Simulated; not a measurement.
# TeAs: the effect of functional

Crystal: TeAs.

```
Te As
1.0
     0.00000    2.90709    2.90709
     2.90709    0.00000    2.90709
     2.90709    2.90709    0.00000
Te As
1 1
Direct
  0.50000 0.50000 0.50000
  0.00000 0.00000 0.00000
```

The cell comes from a database or a generator and needn't be the stable form of this composition.

The cell isn't the ideal one: volume scaled by 0.94.

Alike in all runs:

| Quantity | Value |
| --- | --- |
| Program | unnamed code |
| Task | single point |
| Potentials or basis | built-in PAW |
| k mesh | 8 × 8 × 8 |
| Occupations | fermi-dirac, width 0.05 eV |
| Spin | no spin polarisation |

| functional | cutoff | pressure (GPa) |
| --- | --- | --- |
| LDA | 420 eV (not typed: the program's choice for these potentials) | 0.1 |
| PBEsol | 420 eV (not typed: the program's choice for these potentials) | 1.4 |
| r2SCAN | 500 eV (not typed: the program's choice for these potentials) | ? |

Question: What does the run with functional r2SCAN give?

Answer: Pressure 3.5 GPa.

Caveats: the PAW data sets come from PBE, with cores solved anew for the run's functional, which leaves a small shift of forces and pressure.

Wall-clock times with 2 atoms in the input: LDA single point, 1.2 s; PBEsol single point, 1.4 s; r2SCAN single point, 3.6 s. They ran on 2 threads of AMD EPYC 7R43 (Zen 3). The times give a sense of scale, and aren't a controlled comparison. The hosts were shared, so the times are rough. The program was a development build.
